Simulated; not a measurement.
# NiTe2 (P-3m1): seeking the equilibrium cell, part 2 of 4

Aim: the volume at which the pressure of NiTe2 (P-3m1) vanishes.

DFT PBE+U (U_eff = 6.2 eV on Ni 3d), scalar-relativistic, plane waves, PAW. Earlier steps stand in the parts before. The runs add the D3(BJ) dispersion term to the functional named.

### 4 The same volume, run 3

The COD entry's cell or inner coordinates are ideal or old and differ from later refinements, so a difference from it is no clean test against experiment.

input.yaml

```yaml
crystal:
  lattice:
    - [3.861, 0.0, 0.0]
    - [-1.9305, 3.343724084, 0.0]
    - [0.0, 0.0, 5.297]
  atoms:
    - { symbol: Ni, position: [0.0, 0.0, 0.0], spin: 0.54 }
    - { symbol: Te, position: [0.3333333333, 0.6666666667, 0.25] }
    - { symbol: Te, position: [0.6666666667, 0.3333333333, 0.75] }
basis:
  ecutwfc: 420
  ecutrho_ratio: 4
kpoints:
  mp_grid: { grid: [8, 8, 6] }
hamiltonian:
  xc: pbe
  hubbard: { sites: [{ species: Ni, l: d, u_eff: 6.2 }] }
  dispersion: d3bj
scf:
  occupations: { method: gaussian, width: 0.05 }
  lower_state_search: "off"
output:
  forces: true
  stress: true
  eigenvalues: true
  populations: true
magnetization:
  spin_polarized: true
relax:
  f_tol: 0.04
  max_steps: 40
  cell: { stress_tol: 0.4, fix: [volume] }
checkpoint:
  read: start.run
  write: ck
  compress: false
  write_wavefunctions: false
  write_every: 100000
```

It reads its starting density from start.run, saved by an earlier run on this cell.

Launch:

```console
$ dft run input.yaml --threads 4 --pin off --max-ram 10240MiB --backend cpu --events-out ev --progress --plain --runs-dir out
```

Output:

```text
Warning: checkpoint.read: spin seed differs: saved a3a5d16c3e81…, current a9124bd327ba…; the loaded state replaces the seed-built initial guess (but the starting_ns of a DFT+U solve that opens without the state's occupation matrices), so the run may converge into the producing seed's basin, or, where the symmetry group that follows from this deck's starting moments and starting_ns does not hold the saved magnetisation, lose that magnetisation at its first build. Where atoms have moved since the state was saved, this difference can also decide whether moments are moved with them. A self-consistent run of this deck without the state starts from its starting moments and, under a DFT+U term, its starting_ns
checkpoint.read: the saved state is not known to keep all of this run's symmetry; the run is made under 4 of its 12 symmetry operations, on 114 k-points of its mesh in the place of 50
Warning: RAYON_NUM_THREADS=4 ignored (pool sized by the plan → 4); use --threads N
Ni: projections on atomic orbitals take those of the free atom [Ne] 3s2 3p6 3d8 4s2, of charge +0.00 (hamiltonian.pseudopotentials.projection_atoms); the dataset's partial waves leave at most 1.6e-6 of an orbital's norm unspanned inside its sphere
Te: projections on atomic orbitals take those of the free atom [Kr] 4d10 5s2 5p4, of charge +0.00 (hamiltonian.pseudopotentials.projection_atoms); the dataset's partial waves leave at most 7.8e-6 of an orbital's norm unspanned inside its sphere
Engine: dft, aarch64-unknown-linux-gnu
Pseudopotentials: kind: paw
Pseudopotential: Ni, paw, valence charge 18, recommended cutoff 420 eV (normal), Ni.paw
Pseudopotential: Te, paw, valence charge 16, recommended cutoff 420 eV (normal), Te.paw
Functional definition: PBE
  parameter kappa = 0.804
  parameter beta = 0.06672455060314922
  exchange = pbe_x(kappa = kappa, mu = beta*pi^2/3)
  correlation = pbe_c(beta = beta)
Crystal: 3 atoms, lattice volume = 68.385 Å³
Basis set: ecut = 420 eV, 1325 PW (Γ), exchange–correlation on 54×54×72 points (8 copies of the dense FFT grid, shifted against one another)
Bands: 31, of which v1, the nominal top of the filled ones, is band 25 counted from 1 (24 counted from 0)
Symmetry: 4 space group operations
k-points: 114 of 384
Non-local potential: Ni, projectors of the file, l = 0: 3, l = 1: 2, l = 2: 3, l = 3: 1
Non-local potential: Te, projectors of the file, l = 0: 2, l = 1: 2, l = 2: 2, l = 3: 2
PAW form: soft (Blöchl's): semilocal exchange-correlation on the pseudo side does not see the compensation charge
PAW one-centre angular grid: Ni, 590 points (default); XC on 64 Gauss nodes
PAW one-centre angular grid: Te, 590 points (default); XC on 64 Gauss nodes
Initial density: read from a saved state, or passed on in memory by an earlier SCF of this step, an earlier step, the calling program or the single point that the run made first
Starting moments: Σ|m| = 0.54 μB on 1 of 3 sites; this step starts from the density that it was given
Initial wavefunctions: pseudopotential atomic-orbital guess
Functional: x = pbe(κ = 0.804, μ = 0.2195149727645171), c = pbe(β = 0.06672455060314922)
iter 1 solved again at ethr=1.37e-7 eV; its pass at ethr=3.10e-3 eV (dr2=6.86e-5 eV) is discarded
SCF iter   1: F=—  HF=-19799.088949 eV  |F-HF|=—  |Δ(HF+E_count)|=         —  Δρ=2.24e-6 (↑1.24e-6 ↓2.24e-6)  dr2=5.72e-9  dr2_m=2.84e-10  M=0.371 μB ∫|m|=0.686 μB  β_m=0.30  ethr=1.37e-7  ⟨swp⟩=3.8  Hψ=48790  notcnv=0
eigensolver tolerance schedule: the retry pair's looser diagonalisation over-reported the residual by 11987.22 of it (diagonalisation noise at 1.13 of the residual, at the tolerance the schedule requests for it); recorded, not acted on — ethr = c·dr2/N_el stays at c = 1.0e-1
preconditioner: auto → Kerker (q_TF=auto, 2.590 Å⁻¹)  [metal: Δε(μ)=0.011 eV  Ē_g=9.507 eV  σ=0.050 eV  W_gap=0.12  n_scr=22 (ndim 8)  ℏωp=21.1 eV  f_vac=0.011  D(μ)=1.30/eV (n_scr^D=2)]
spin=Collinear: Kerker preconditioning applied to the charge; magnetization (m = ρ↑ − ρ↓) channel mixes plain (no charge-response kernel on spin).
SCF iter   2: F=-19799.088949 eV  HF=-19799.088949 eV  |F-HF|=8.08e-10  |Δ(HF+E_count)|=   3.76e-8  Δρ=1.15e-6 (↑9.07e-7 ↓1.15e-6)  dr2=2.67e-9  dr2_m=1.33e-10  M=0.371 μB ∫|m|=0.686 μB  ethr=1.14e-11  ⟨swp⟩=7.1  Hψ=32343  notcnv=0
SCF 1 converged in 2 iterations: F = -19799.088949 eV  dr2 = 2.67e-9
relax step   1: F+E_penalty+E_count = -19799.08894949 eV  Δ(F+E_penalty+E_count) = +0.000e0 eV  max|allowed force component| = 9.065e-2 eV/Å  Δτ_max = 0.0000 Å  P = -1.691 GPa  Ω = 68.385 Å³  fix = [volume]  reactions: volume -1.691 GPa  (2 SCF iters, dr2 threshold 1.00e-7 eV, accepted)
Basis set: ecut = 420 eV, 1385 PW (Γ), exchange–correlation on 54×54×72 points (8 copies of the dense FFT grid, shifted against one another)
Initial density: handed on by an earlier stage of this run
Initial wavefunctions: those handed on with the density
iter 1 solved again at ethr=8.05e-6 eV; its pass at ethr=3.10e-3 eV (dr2=4.03e-3 eV) is discarded
SCF iter   1: F=—  HF=-19799.097318 eV  |F-HF|=—  |Δ(HF+E_count)|=         —  Δρ=2.09e-3 (↑2.09e-3 ↓1.17e-3)  dr2=4.11e-3  dr2_m=3.43e-4  M=0.394 μB ∫|m|=0.691 μB  β_m=0.30  ethr=8.05e-6  ⟨swp⟩=2.0  Hψ=42042  notcnv=0
preconditioner: auto → Kerker (q_TF=auto, 2.590 Å⁻¹)  [metal: Δε(μ)=0.005 eV  Ē_g=9.467 eV  σ=0.050 eV  W_gap=0.06  n_scr=22 (ndim 8)  ℏωp=21.1 eV  f_vac=0.011  D(μ)=2.08/eV (n_scr^D=20)]
spin=Collinear: Kerker preconditioning applied to the charge; magnetization (m = ρ↑ − ρ↓) channel mixes plain (no charge-response kernel on spin).
SCF iter   2: F=—  HF=-19799.097322 eV  |F-HF|=—  |Δ(HF+E_count)|=   4.27e-6  Δρ=1.77e-3 (↑8.36e-4 ↓1.77e-3)  dr2=1.16e-3  dr2_m=7.91e-4  M=0.402 μB ∫|m|=0.703 μB  β_m=0.31  ethr=8.05e-6  ⟨swp⟩=2.0  Hψ=9058  notcnv=0
SCF iter   3: F=—  HF=-19799.097419 eV  |F-HF|=—  |Δ(HF+E_count)|=   9.67e-5  Δρ=1.15e-3 (↑1.15e-3 ↓9.09e-4)  dr2=3.89e-4  dr2_m=5.11e-4  M=0.404 μB ∫|m|=0.704 μB  β_m=0.14  ethr=2.33e-6  ⟨swp⟩=2.0  Hψ=8436  notcnv=0
SCF iter   4: F=—  HF=-19799.097608 eV  |F-HF|=—  |Δ(HF+E_count)|=   1.89e-4  Δρ=1.10e-3 (↑8.85e-4 ↓1.10e-3)  dr2=2.98e-4  dr2_m=5.32e-4  M=0.408 μB ∫|m|=0.711 μB  β_m=0.09  ethr=7.78e-7  ⟨swp⟩=1.0  Hψ=7068  notcnv=0
SCF iter   5: F=—  HF=-19799.097879 eV  |F-HF|=—  |Δ(HF+E_count)|=   2.71e-4  Δρ=9.66e-4 (↑9.66e-4 ↓6.66e-4)  dr2=1.34e-4  dr2_m=3.77e-4  M=0.413 μB ∫|m|=0.720 μB  β_m=0.09  ethr=5.95e-7  ⟨swp⟩=2.3  Hψ=10188  notcnv=0
SCF iter   6: F=—  HF=-19799.098219 eV  |F-HF|=—  |Δ(HF+E_count)|=   3.40e-4  Δρ=7.64e-4 (↑7.64e-4 ↓5.43e-4)  dr2=6.94e-5  dr2_m=2.47e-4  M=0.419 μB ∫|m|=0.736 μB  β_m=0.36  ethr=2.68e-7  ⟨swp⟩=2.0  Hψ=9309  notcnv=0
SCF iter   7: F=—  HF=-19799.098653 eV  |F-HF|=—  |Δ(HF+E_count)|=   4.34e-4  Δρ=2.33e-4 (↑2.09e-4 ↓2.33e-4)  dr2=2.03e-5  dr2_m=2.58e-5  M=0.432 μB ∫|m|=0.798 μB  β_m=0.50  ethr=1.39e-7  ⟨swp⟩=3.0  Hψ=14669  notcnv=0
SCF iter   8: F=—  HF=-19799.098699 eV  |F-HF|=—  |Δ(HF+E_count)|=   4.58e-5  Δρ=5.70e-5 (↑5.05e-5 ↓5.70e-5)  dr2=2.01e-6  dr2_m=9.90e-7  M=0.430 μB ∫|m|=0.786 μB  β_m=0.75  ethr=4.06e-8  ⟨swp⟩=2.3  Hψ=12925  notcnv=0
SCF iter   9: F=—  HF=-19799.098701 eV  |F-HF|=—  |Δ(HF+E_count)|=   2.27e-6  Δρ=3.33e-5 (↑2.10e-5 ↓3.33e-5)  dr2=4.43e-7  dr2_m=4.00e-7  M=0.429 μB ∫|m|=0.788 μB  β_m=0.80  ethr=4.03e-9  ⟨swp⟩=2.2  Hψ=11388  notcnv=0
SCF iter  10: F=-19799.098702 eV  HF=-19799.098702 eV  |F-HF|=2.10e-8  |Δ(HF+E_count)|=   6.44e-7  Δρ=6.33e-6 (↑3.39e-6 ↓6.33e-6)  dr2=6.35e-8  dr2_m=5.09e-9  M=0.428 μB ∫|m|=0.787 μB  ethr=6.00e-10  ⟨swp⟩=6.6  Hψ=32849  notcnv=0
SCF 2 converged in 10 iterations: F = -19799.098702 eV  dr2 = 6.35e-8
relax step   2: F+E_penalty+E_count = -19799.09870172 eV  Δ(F+E_penalty+E_count) = -9.752e-3 eV  max|allowed force component| = 4.284e-2 eV/Å  Δτ_max = 0.0233 Å  P = -2.286 GPa  Ω = 68.385 Å³  energy of the carried Pulay correction = -1.109e-17 eV  fix = [volume]  reactions: volume -2.286 GPa  (10 SCF iters, dr2 threshold 3.00e-7 eV, accepted)
iter 1 solved again at ethr=6.58e-7 eV; its pass at ethr=3.10e-3 eV (dr2=3.29e-4 eV) is discarded
SCF iter   1: F=—  HF=-19799.098506 eV  |F-HF|=—  |Δ(HF+E_count)|=         —  Δρ=8.53e-4 (↑8.53e-4 ↓4.71e-4)  dr2=3.48e-4  dr2_m=1.46e-4  M=0.445 μB ∫|m|=0.790 μB  β_m=0.30  ethr=6.58e-7  ⟨swp⟩=2.9  Hψ=36220  notcnv=0
preconditioner: auto → Kerker (q_TF=auto, 2.590 Å⁻¹)  [metal: Δε(μ)=0.014 eV  Ē_g=9.465 eV  σ=0.050 eV  W_gap=0.15  n_scr=22 (ndim 8)  ℏωp=21.1 eV  f_vac=0.009  D(μ)=1.71/eV (n_scr^D=8)]
spin=Collinear: Kerker preconditioning applied to the charge; magnetization (m = ρ↑ − ρ↓) channel mixes plain (no charge-response kernel on spin).
SCF iter   2: F=—  HF=-19799.098551 eV  |F-HF|=—  |Δ(HF+E_count)|=   4.47e-5  Δρ=7.58e-4 (↑4.68e-4 ↓7.58e-4)  dr2=2.36e-4  dr2_m=1.86e-4  M=0.447 μB ∫|m|=0.795 μB  β_m=0.57  ethr=6.58e-7  ⟨swp⟩=2.0  Hψ=8238  notcnv=0
SCF iter   3: F=—  HF=-19799.098639 eV  |F-HF|=—  |Δ(HF+E_count)|=   8.86e-5  Δρ=6.12e-4 (↑6.12e-4 ↓2.94e-4)  dr2=1.11e-4  dr2_m=9.64e-5  M=0.449 μB ∫|m|=0.798 μB  β_m=0.21  ethr=4.73e-7  ⟨swp⟩=2.0  Hψ=9792  notcnv=0
SCF iter   4: F=—  HF=-19799.098684 eV  |F-HF|=—  |Δ(HF+E_count)|=   4.52e-5  Δρ=4.86e-4 (↑3.17e-4 ↓4.86e-4)  dr2=8.52e-5  dr2_m=9.26e-5  M=0.450 μB ∫|m|=0.803 μB  β_m=0.26  ethr=2.23e-7  ⟨swp⟩=1.6  Hψ=8631  notcnv=0
SCF iter   5: F=—  HF=-19799.098746 eV  |F-HF|=—  |Δ(HF+E_count)|=   6.20e-5  Δρ=3.38e-4 (↑3.38e-4 ↓1.48e-4)  dr2=2.45e-5  dr2_m=3.18e-5  M=0.451 μB ∫|m|=0.810 μB  β_m=0.70  ethr=1.70e-7  ⟨swp⟩=2.0  Hψ=8827  notcnv=0
SCF iter   6: F=—  HF=-19799.098796 eV  |F-HF|=—  |Δ(HF+E_count)|=   4.93e-5  Δρ=8.92e-5 (↑7.36e-5 ↓8.92e-5)  dr2=1.38e-5  dr2_m=1.34e-7  M=0.452 μB ∫|m|=0.824 μB  β_m=0.84  ethr=4.89e-8  ⟨swp⟩=2.5  Hψ=13201  notcnv=0
SCF iter   7: F=—  HF=-19799.098795 eV  |F-HF|=—  |Δ(HF+E_count)|=   1.04e-6  Δρ=3.15e-5 (↑4.50e-6 ↓3.15e-5)  dr2=4.57e-7  dr2_m=1.75e-7  M=0.452 μB ∫|m|=0.824 μB  β_m=0.92  ethr=2.76e-8  ⟨swp⟩=2.0  Hψ=7936  notcnv=0
SCF iter   8: F=—  HF=-19799.098795 eV  |F-HF|=—  |Δ(HF+E_count)|=   3.44e-7  Δρ=2.57e-5 (↑8.21e-6 ↓2.57e-5)  dr2=6.07e-7  dr2_m=5.07e-8  M=0.452 μB ∫|m|=0.825 μB  β_m=0.96  ethr=9.15e-10  ⟨swp⟩=2.0  Hψ=10355  notcnv=0
SCF iter   9: F=-19799.098795 eV  HF=-19799.098795 eV  |F-HF|=3.67e-10  |Δ(HF+E_count)|=   1.73e-9  Δρ=1.19e-6 (↑1.06e-6 ↓1.19e-6)  dr2=4.16e-9  dr2_m=2.06e-10  M=0.452 μB ∫|m|=0.825 μB  ethr=2.29e-10  ⟨swp⟩=3.6  Hψ=28824  notcnv=0
SCF 3 converged in 9 iterations: F = -19799.098795 eV  dr2 = 4.16e-9
relax step   3: F+E_penalty+E_count = -19799.09879490 eV  Δ(F+E_penalty+E_count) = -9.318e-5 eV  max|allowed force component| = 4.432e-2 eV/Å  Δτ_max = 0.0170 Å  P = -2.595 GPa  Ω = 68.385 Å³  energy of the carried Pulay correction = -8.321e-18 eV  fix = [volume]  reactions: volume -2.595 GPa  (9 SCF iters, dr2 threshold 1.15e-7 eV, accepted)
[... 14 lines left out ...]
relax step   4: F+E_penalty+E_count = -19799.09914444 eV  Δ(F+E_penalty+E_count) = -3.495e-4 eV  max|allowed force component| = 5.530e-4 eV/Å  Δτ_max = 0.0080 Å  P = -2.461 GPa  Ω = 68.385 Å³  fix = [volume]  reactions: volume -2.461 GPa  (9 SCF iters, dr2 threshold 1.23e-7 eV, accepted)
Initial wavefunctions: pseudopotential atomic-orbital guess (no wavefunctions were taken with the density)
iter 1 solved again at ethr=1.16e-7 eV; its pass at ethr=3.10e-3 eV (dr2=5.81e-5 eV) is discarded
SCF iter   1: F=—  HF=-19799.098331 eV  |F-HF|=—  |Δ(HF+E_count)|=         —  Δρ=1.79e-4 (↑1.31e-4 ↓1.79e-4)  dr2=1.33e-6  dr2_m=1.43e-6  M=0.441 μB ∫|m|=0.808 μB  β_m=0.30  ethr=1.16e-7  ⟨swp⟩=3.8  Hψ=49232  notcnv=0
preconditioner: auto → Kerker (q_TF=auto, 2.590 Å⁻¹)  [metal: Δε(μ)=0.017 eV  Ē_g=9.486 eV  σ=0.050 eV  W_gap=0.19  n_scr=22 (ndim 8)  ℏωp=21.1 eV  f_vac=0.011  D(μ)=1.64/eV (n_scr^D=8)]
spin=Collinear: Kerker preconditioning applied to the charge; magnetization (m = ρ↑ − ρ↓) channel mixes plain (no charge-response kernel on spin).
SCF iter   2: F=—  HF=-19799.098732 eV  |F-HF|=—  |Δ(HF+E_count)|=   4.01e-4  Δρ=1.26e-4 (↑9.25e-5 ↓1.26e-4)  dr2=7.05e-7  dr2_m=7.00e-7  M=0.441 μB ∫|m|=0.808 μB  β_m=0.64  ethr=2.66e-9  ⟨swp⟩=2.1  Hψ=9343  notcnv=0
SCF iter   3: F=—  HF=-19799.099125 eV  |F-HF|=—  |Δ(HF+E_count)|=   3.92e-4  Δρ=4.17e-5 (↑2.74e-5 ↓4.17e-5)  dr2=2.05e-6  dr2_m=3.79e-8  M=0.441 μB ∫|m|=0.808 μB  β_m=0.44  ethr=1.41e-9  ⟨swp⟩=2.0  Hψ=12528  notcnv=0
iter 4 met the thresholds in force, and the SCF goes on: an eigenvalue changes by 0.09 meV, over its tolerance of 0.07 meV (output.eigenvalues, Limitations)
SCF iter   4: F=-19799.099127 eV  HF=-19799.099127 eV  |F-HF|=2.03e-8  |Δ(HF+E_count)|=   2.23e-6  Δρ=1.40e-6 (↑1.40e-6 ↓1.21e-6)  dr2=1.30e-9  dr2_m=5.29e-11  M=0.441 μB ∫|m|=0.808 μB  β_m=0.52  ethr=3.84e-12  ⟨swp⟩=4.7  Hψ=39625  notcnv=0
SCF iter   5: F=-19799.099127 eV  HF=-19799.099127 eV  |F-HF|=3.61e-9  |Δ(HF+E_count)|=   1.70e-8  Δρ=7.76e-7 (↑7.76e-7 ↓7.65e-7)  dr2=7.80e-10  dr2_m=1.50e-11  M=0.441 μB ∫|m|=0.808 μB  ethr=2.59e-12  ⟨swp⟩=2.5  Hψ=21699  notcnv=0
SCF 5 converged in 5 iterations: F = -19799.099127 eV  dr2 = 7.80e-10
relax step   5: F+E_penalty+E_count = -19799.09912694 eV  Δ(F+E_penalty+E_count) = +1.750e-5 eV  max|allowed force component| = 5.830e-4 eV/Å  Δτ_max = 0.0000 Å  P = -2.461 GPa  Ω = 68.385 Å³  fix = [volume]  reactions: volume -2.461 GPa  stress off target by 1.04e-3 GPa on what of the cell is left free  SCF on the basis re-selected at this cell (its energy is not comparable with the rows above)  (5 SCF iters)
basis re-selected at this cell: Δ(F+E_penalty+E_count) = +1.750e-5 eV, ΔP = -0.000 GPa vs the last step (what re-selecting the basis moved, of the pressure what is left beyond the Pulay correction that the steps carried, after the strain that the cell walked since its last selection, with what the two solves' SCF thresholds leave and, on support functions, any second-order correction that the steps lacked; it is no measure of the basis error at this ecutwfc). This SCF's stress stands 1.04e-3 GPa from its target on what of the cell is left free (relax.cell.stress_tol is 4.00e-1 GPa) and its largest allowed force component is 5.83e-4 eV/Å (relax.f_tol is 4.00e-2 eV/Å): within both
SCF converged after 5 iterations
an eigenvalue changed by more than its tolerance at an iteration that met the thresholds in force, so the SCF went on 1 time: the last check found none over its tolerance
Magnetization: 0.4412 μB (25.2206 up, 24.7794 down)
Absolute magnetization: 0.8123 μB (∫|ρ↑−ρ↓|, with the PAW one-centre terms)
Spin contamination: 0.1465 ħ² per cell (⟨S²⟩ above its minimum at these occupations)
Per-site moments (μB) at R_I (Å): [(0.584621907453145, 1.0788409805539099), (-0.039439869320602006, 1.0788409805539099), (-0.039439869320602144, 1.0788409805539103)]
Free energy (F): -19799.099127 eV
Harris-Foulkes:  -19799.099127 eV  (|F-HF|=3.61e-9)
Internal energy: -19799.097080 eV  (E = F + TS)
E sigma→0 (E₀):  -19799.098104 eV
Entropy (-TS):   -0.002047 eV (-0.682 meV/atom)
Fermi energy:    12.113307 eV
--- Per-component energies (eV) ---
  E_band       = -824.979595
  E_kinetic    = 647.016462
  E_local      = -6934.685719  (includes V_loc(G=0)·N_el)
  E_nonlocal   = 24.373647
  E_hartree    = 3539.221108
  E_xc         = -333.176806
  E_vxc        = -317.436838  (∫ρ·V_xc dr)
  E_hubbard    = 2.356649  (on-site DFT+U / exact-exchange correction)
  E_vhub       = -23.014465  (the Hubbard potential's part of the band-sum identity)
  E_paw        = -10962.541844  (= ΣΔE_a)
  E_vpaw       = -1299.674356  (= ΣTr[D̂ρ^β])
  E_aug_tail   = 0.000196  (compensation charges beyond the density's cutoff)
  E_ewald      = -5780.200474
  E_disp       = -1.460299  (pairwise vdW)
  E_smearing   = -0.002047  (= −TS)
  E_closure    = 0.000000  (closes the sum)
  Σ components = -19799.099127   (vs F -19799.099127, Δ=0.00e0)
--- Forces (eV/Å), atoms counted from 1 ---
  atom   1  Ni    -0.00000000     0.00000000    -0.00000000
  atom   2  Te    -0.00001256    -0.00000725    -0.00058298
  atom   3  Te     0.00001256     0.00000725     0.00058298
  max |Σ_I F_I| component: 1.08e-19 eV/Å
--- Stress (GPa, compression-positive) ---
       -2.460422      -0.000006      -0.000089
       -0.000006      -2.460415      -0.000051
       -0.000089      -0.000051      -2.461970
  P = ⅓ Tr σ = -2.4609 GPa (-24.609 kbar)
--- Band table (eV; the first three rows and the last of 228) ---
  k-point 0 ↑: bands = ["-90.3956", "-50.8540", "-50.8539", "-50.7725", "-25.0711", "-25.0695", "-25.0695", "-25.0668", "-25.0432", "-25.0432", "-25.0222", "-25.0222", "-25.0216", "-25.0216", "-1.4431", "2.0026", "5.9471", "7.1751", "7.1752", "7.9996", "7.9996", "8.8105", "12.4484", "12.4486", "12.5185", "12.5186", "14.6509", "15.6620", "17.5480", "18.7470", "18.7471"]
  k-point 1 ↑: bands = ["-90.3956", "-50.8539", "-50.8539", "-50.7725", "-25.0709", "-25.0681", "-25.0681", "-25.0669", "-25.0456", "-25.0456", "-25.0220", "-25.0220", "-25.0207", "-25.0207", "-1.3072", "1.5417", "6.4887", "7.1890", "7.1890", "7.9953", "7.9953", "8.9253", "12.1392", "12.1393", "12.8844", "12.8844", "13.9294", "15.8627", "17.8403", "18.3790", "18.3791"]
  k-point 2 ↑: bands = ["-90.3956", "-50.8539", "-50.8539", "-50.7725", "-25.0704", "-25.0674", "-25.0643", "-25.0643", "-25.0513", "-25.0513", "-25.0215", "-25.0215", "-25.0193", "-25.0193", "-0.9096", "0.6576", "7.2170", "7.2171", "7.3723", "7.9871", "7.9871", "9.4734", "11.9073", "11.9075", "12.4446", "13.2418", "13.2419", "16.4358", "17.8410", "17.8411", "18.1932"]
  k-point 113 ↓: bands = ["-89.6587", "-50.1344", "-50.1340", "-50.0607", "-25.0819", "-25.0813", "-25.0695", "-25.0633", "-25.0620", "-25.0615", "-25.0271", "-25.0267", "-25.0211", "-25.0208", "0.8878", "0.9711", "5.7697", "6.5657", "8.3565", "8.3640", "8.6967", "9.3392", "10.0792", "10.2896", "11.8987", "12.7535", "13.5707", "16.8980", "17.2595", "18.8398", "19.9181"]
Occupation matrices written to <dir>
--- Relaxed structure (4 steps of the walk, 4 accepted, 1 SCFs on fresh bases) ---
  F+E_penalty+E_count = -19799.09912694 eV   max|allowed force component| = 5.830e-4 eV/Å   (the final SCF, on the basis selected at the relaxed cell)
  cell:  # Å, volume = 68.3849 Å³
    - [3.903374774160454, 1.558229471391799e-5, 3.2755032464069147e-5]
    - [-1.9516738924171555, 3.380398341472228, 4.035264960719487e-18]
    - [4.493742734070921e-5, 2.5944635771854102e-5, 5.182640396665757]
  atoms:
    - { symbol: Ni, position: [1.4693679385278594e-39, 0.0, 2.1832779258407995e-19] }
    - { symbol: Te, position: [0.3333271133893583, 0.6666635566946794, 0.2560833787437814] }
    - { symbol: Te, position: [0.6666728866106417, 0.333336443305321, 0.7439166212562184] }
--- Löwdin populations: 3 sites ---
  site symbol       q [e]    m [muB]
     0     Ni     17.6307     0.5622
     1     Te     16.0412    -0.0566
     2     Te     16.0412    -0.0566
  spilling = 0.005737 (of n_electrons = 50.000000)
```

Run time: 43 s. Hardware: 4 threads of Arm Neoverse V1, shared host; peak memory 0.81 GiB.

How the relaxation went:

| step | energy from step 1 (meV/atom) | largest force component (eV/Å) | pressure (GPa) | volume (Å³/atom) |
| --- | --- | --- | --- | --- |
| 1 | 0.0 | 0.091 | -1.69 | 22.795 |
| 2 | -3.3 | 0.043 | -2.29 | 22.795 |
| 3 | -3.3 | 0.044 | -2.60 | 22.795 |
| 4 | -3.4 | 0.001 | -2.46 | 22.795 |
| 5 | -3.4 | 0.001 | -2.46 | 22.795 |

Step 1 is the start. Step 5 repeats the geometry before it on a plane-wave basis chosen anew for the final cell, which leaves the energy as it was.

This gives: volume 22.795 Å³/atom, pressure -2.46 GPa, metallic, moments in the atoms' spheres Ni 0.58 μB.

[end of part 2 of 4]
